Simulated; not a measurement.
**PbSe: stress in a strained cell**

Aim: deform PbSe (equal xx and yy strain of +3 %) and compute stress, forces and field gradients with LAPW, PAW and all-electron datasets made for the crystal.

Method: DFT PBE, scalar-relativistic.

**1. The system as given**

It takes space group Fm-3m (No. 225, cubic). Conventional cell: a = 6.124 Å, b = 6.124 Å, c = 6.124 Å, α = 90.00°, β = 90.00°, γ = 90.00°. Pb (site symmetry m-3m) is surrounded by 6 Se at 3.06 Å. Se (site symmetry m-3m) is surrounded by 6 Pb at 3.06 Å.

Structure file:

```cif
data_structure
_symmetry_space_group_name_H-M 'P 1'
_symmetry_Int_Tables_number 1
_cell_length_a 4.3305
_cell_length_b 4.3305
_cell_length_c 4.3305
_cell_angle_alpha 60.000
_cell_angle_beta 60.000
_cell_angle_gamma 60.000
_cell_volume 57.43
loop_
_atom_site_label
_atom_site_type_symbol
_atom_site_fract_x
_atom_site_fract_y
_atom_site_fract_z
_atom_site_occupancy
Pb1 Pb 0.00000 0.00000 0.00000 1
Se1 Se 0.50000 0.50000 0.50000 1
```

Atoms are numbered in the order of the input: Pb1, Se2.

**2. The deformed structure**

Space group Fm-3m before, I4/mmm after.

**3. Full-potential LAPW**

File input.yaml:

```yaml
crystal:
  lattice:
    - [0.0, 3.1540145, 3.06215]
    - [3.1540145, 0.0, 3.06215]
    - [3.1540145, 3.1540145, 0.0]
  atoms:
    - { symbol: Pb, position: [0.0, 0.0, 0.0] }
    - { symbol: Se, position: [0.5, 0.5, 0.5] }
kpoints:
  mp_grid: { grid: [9, 9, 9] }
  band_path:
    path:
      - [0.0, 0.0, 0.0]
      - [0.0, 0.5, 0.5]
      - [0.25, 0.75, 0.5]
      - [0.0, 0.5, 0.0]
      - [0.0, 0.0, 0.0]
      - [0.5, 0.5, 0.0]
      - [0.3826125, 0.6173875, 0.0]
      - [-0.3826125, 0.3826125, 0.0]
      - [0.0, 0.0, 0.0]
    npoints: 5
scf:
  occupations: { method: fermi_dirac, width: 0.01 }
hamiltonian:
  xc: pbe
  pseudopotentials: { kind: all_electron, lapw: { basis_error: 0.00025 } }
output:
  forces: true
  stress: true
  eigenvalues: true
```

On the command line:

```console
dft run input.yaml --threads 1 --pin off --max-ram 3072MiB --backend cpu --events-out ev --progress --plain --runs-dir out
```

The log of the run, cut to the lines that bear on the results:

```text
LAPW: plane waves up to 7.604 Å⁻¹, error target 2.5e-4 eV per atom; small_component_spin mean_spin; Se in spheres of 1.450 Å, 24 of its electrons in bands, Dirac shells []; Pb in spheres of 1.613 Å, 36 of its electrons in bands, Dirac shells []
[...]
Pseudopotentials: kind: all_electron
Pseudopotential: Pb, LAPW, valence charge 36, Koelling and Harmon's equation, gaussian nucleus
Pseudopotential: Se, LAPW, valence charge 24, Koelling and Harmon's equation, gaussian nucleus
Functional definition: PBE
[...]
Crystal: 2 atoms, lattice volume = 60.923 Å³
Basis set: ecut = 220.30177012512388 eV, 459 PW (Γ), exchange–correlation at level 2
Bands: 36, of which v1, the nominal top of the filled ones, is band 30 counted from 1 (29 counted from 0)
Symmetry: 16 space group operations
Space group: I4/mmm (ITA 139), of the structure as read, at distance tolerance 3.9e-5 Å
k-points: 75 of 729
[...]
SCF iter   1: F=—  HF=-634193.714185 eV  |F-HF|=—  |Δ(HF+E_count)|=         —  Δρ=2.54e-2  dr2=1.00e0  ethr=1.67e-3  ⟨swp⟩=2.0  Hψ=16600  notcnv=0
[...]
the basis was enlarged: its passes take 61.9 KiB over the memory plan, 1 of 1 planned eigensolver slots
[...]
SCF iter   8: F=-634193.380978 eV  HF=-634193.380977 eV  |F-HF|=6.40e-9  |Δ(HF+E_count)|=   7.68e-9  Δρ=1.98e-6  dr2=2.26e-9  ethr=1.87e-10  ⟨swp⟩=2.7  Hψ=8103  notcnv=0
[...]
NSCF: frozen V_eff on 41 k-points
SCF converged after 8 iterations
Free energy (F): -634193.380978 eV
[...]
E sigma→0 (E₀):  -634193.380978 eV
Fermi energy:    10.865516 eV
[...]
--- Forces (eV/Å), atoms counted from 1 ---
  atom   1  Pb    -0.00000000     0.00000000    -0.00000000
  atom   2  Se     0.00000000     0.00000000     0.00000000
[...]
--- Stress (GPa, compression-positive) ---
       -1.515131       0.000000       0.000000
        0.000000      -1.515131       0.000000
        0.000000       0.000000       1.502611
  P = ⅓ Tr σ = -0.5092 GPa (-5.092 kbar)
--- Band table (eV; the first three rows and the last of 75) ---
[...]
```

Wall time 33 s (1 thread of Arm Neoverse V1, shared host); peak memory 0.49 GiB.

In short: pressure -0.51 GPa; gap 0.45 eV, direct at N.

**4. PAW on the default files**

File input.yaml:

```yaml
crystal:
  lattice:
    - [0.0, 3.1540145, 3.06215]
    - [3.1540145, 0.0, 3.06215]
    - [3.1540145, 3.1540145, 0.0]
  atoms:
    - { symbol: Pb, position: [0.0, 0.0, 0.0] }
    - { symbol: Se, position: [0.5, 0.5, 0.5] }
kpoints:
  mp_grid: { grid: [9, 9, 9] }
scf:
  occupations: { method: fermi_dirac, width: 0.01 }
hamiltonian:
  xc: pbe
  pseudopotentials: { kind: paw }
output:
  forces: true
  stress: true
  eigenvalues: true
  efg: { contact_densities: true }
```

On the command line:

```console
dft run input.yaml --threads 1 --pin off --max-ram 3072MiB --backend cpu --events-out ev --progress --plain --runs-dir out
```

The log of the run, cut to the lines that bear on the results:

```text
Pb: output.efg is read without spin–orbit coupling, which moves field gradients at and beside such atoms by some per cent and up to a factor of two; PAW files take it under magnetization.noncollinear and magnetization.spin_orbit
[...]
Pseudopotentials: kind: paw
Pseudopotential: Pb, paw, valence charge 14, recommended cutoff 420 eV (normal)
Pseudopotential: Se, paw, valence charge 16, recommended cutoff 420 eV (normal)
Functional definition: PBE
[...]
Crystal: 2 atoms, lattice volume = 60.923 Å³
Basis set: ecut = 420 eV, 1219 PW (Γ), exchange–correlation on 60×60×60 points (8 copies of the dense FFT grid, shifted against one another)
Bands: 19, of which v1, the nominal top of the filled ones, is band 15 counted from 1 (14 counted from 0)
Symmetry: 16 space group operations
Space group: I4/mmm (ITA 139), of the structure as read, at distance tolerance 3.9e-5 Å
k-points: 75 of 729
[...]
  atom   1  Pb    -0.00000000     0.00000000    -0.00000000
  atom   2  Se     0.00000000     0.00000000     0.00000000
[...]
--- Stress (GPa, compression-positive) ---
       -1.518365       0.000000       0.000000
        0.000000      -1.518365       0.000000
        0.000000       0.000000       1.501112
  P = ⅓ Tr σ = -0.5119 GPa (-5.119 kbar)
--- PAW observables at the nuclei: V_zz in 10²¹ V/m², potentials from the cell's mean, atoms counted from 1 ---
  atom   1  Pb V_zz =    -9.311192   η = 0.0000   by run symmetry: allowed
            electrostatic potential = -17477.313609 V   contact ρ = 16532703.311087 e/Å³
  atom   2  Se V_zz =    -0.512541   η = 0.0000   by run symmetry: allowed
            electrostatic potential = -4711.991223 V   contact ρ = 262885.052304 e/Å³
--- Band table (eV; the first three rows and the last of 75) ---
  k-point 0: bands = ["-38.9149", "-38.9134", "-38.9125", "-38.9125", "-38.9117", "-8.6914", "-8.6874", "-8.6821", "-8.6821", "-8.6718", "-5.0356", "1.6887", "6.2822", "6.5416", "6.5416", "12.4369", "12.4369", "13.0886", "14.6661"]
[...]
```

It took 7 s on 1 thread of Arm Neoverse V1, shared host; peak memory 0.44 GiB.

In short: pressure -0.51 GPa; gap on the k mesh 0.76 eV (an odd mesh misses the zone boundary); Vzz Pb1 -9.31 (η = 0.00), Se2 -0.51 (η = 0.00) (10²¹ V/m²).

**5. Datasets made for this crystal**

input.yaml: that of step 4 with these lines changed.

```diff
@@ -14,3 +14,3 @@
   xc: pbe
-  pseudopotentials: { kind: paw }
+  pseudopotentials: { kind: all_electron, datasets: crystal }
 output:
```

On the command line:

```console
dft run input.yaml --threads 1 --pin off --max-ram 3072MiB --backend cpu --events-out ev --progress --plain --runs-dir out
```

The log of the run, cut to the lines that bear on the results:

```text
[...]
Pb: output.efg is read without spin–orbit coupling, which moves field gradients at and beside such atoms by some per cent and up to a factor of two; PAW files take it under magnetization.noncollinear and magnetization.spin_orbit
[...]
Pseudopotentials: kind: all_electron
Pseudopotential: Pb, paw, valence charge 14, recommended cutoff 240 eV (normal), Koelling and Harmon's equation, gaussian nucleus
Pseudopotential: Se, paw, valence charge 6, recommended cutoff 240 eV (normal), Koelling and Harmon's equation, gaussian nucleus
Functional definition: PBE
[...]
Crystal: 2 atoms, lattice volume = 60.923 Å³
Basis set: ecut = 240 eV, 531 PW (Γ), exchange–correlation on 48×48×48 points (8 copies of the dense FFT grid, shifted against one another)
Bands: 14, of which v1, the nominal top of the filled ones, is band 10 counted from 1 (9 counted from 0)
Symmetry: 16 space group operations
[...]
--- Forces (eV/Å), atoms counted from 1 ---
  atom   1  Pb    -0.00000000     0.00000000     0.00000000
  atom   2  Se     0.00000000     0.00000000     0.00000000
[...]
--- Stress (GPa, compression-positive) ---
       -1.515747       0.000000       0.000000
        0.000000      -1.515747       0.000000
        0.000000       0.000000       1.501681
  P = ⅓ Tr σ = -0.5099 GPa (-5.099 kbar)
--- PAW observables at the nuclei: V_zz in 10²¹ V/m², potentials from the cell's mean, atoms counted from 1 ---
  atom   1  Pb V_zz =    -9.493785   η = 0.0000   by run symmetry: allowed
            electrostatic potential = -17477.245007 V   contact ρ = 16521541.182651 e/Å³
  atom   2  Se V_zz =    -0.518054   η = 0.0000   by run symmetry: allowed
            electrostatic potential = -4711.964729 V   contact ρ = 262955.500460 e/Å³
--- Band table (eV; the first three rows and the last of 75) ---
  k-point 0: bands = ["-6.1237", "-6.1199", "-6.1162", "-6.1162", "-6.1067", "-2.4666", "4.2581", "8.8508", "9.1105", "9.1105", "15.0059", "15.0059"]
[...]
```

Run time: 7.6 s. Hardware: 1 thread of Arm Neoverse V1, shared host; peak memory 0.46 GiB.

In short: pressure -0.51 GPa; gap on the k mesh 0.76 eV (an odd mesh misses the zone boundary); Vzz Pb1 -9.49 (η = 0.00), Se2 -0.52 (η = 0.00) (10²¹ V/m²).

**6. Stress and forces compared**

Stress (GPa, compression positive):

| method | xx | yy | zz | yz | xz | xy |
| --- | --- | --- | --- | --- | --- | --- |
| LAPW | -1.52 | -1.52 | 1.50 | 0.00 | 0.00 | 0.00 |
| PAW | -1.52 | -1.52 | 1.50 | 0.00 | 0.00 | 0.00 |
| crystal datasets | -1.52 | -1.52 | 1.50 | 0.00 | 0.00 | 0.00 |

| method | pressure (GPa) | gap on the k mesh (eV) | Vzz Pb1 (10²¹ V/m²) | Vzz Se2 (10²¹ V/m²) | SCF cycles, all passes |
| --- | --- | --- | --- | --- | --- |
| LAPW | -0.51 | 0.76 | – | – | 8 |
| PAW | -0.51 | 0.76 | -9.31 | -0.51 | 6 |
| crystal datasets | -0.51 | 0.76 | -9.49 | -0.52 | 8 |

**7. Summary of results**

```
                                 quantity                                              value
                                 pressure  LAPW -0.51, PAW -0.51, crystal datasets -0.51 GPa
largest shear or deviatoric stress (LAPW)                                           2.01 GPa
```

The largest part of the stress beyond the pressure is 2.01 GPa in size, in the zz component; the atoms are carried along and not relaxed. No run of the undeformed cell stands beside it, so the pressure holds what the given cell had before the change. PAW: stress within 0.01 GPa of LAPW. Crystal datasets: stress within 0.01 GPa of LAPW. Spin-orbit coupling is left out, though the cell holds Pb; in elements this heavy it can shift bands and gaps by tenths of an eV.

These are semilocal Kohn-Sham gaps, which aren't the measured quantity. Such gaps usually fall short of the measured ones; spin-orbit coupling, left out here, narrows gaps with Pb, so the two errors partly cancel.
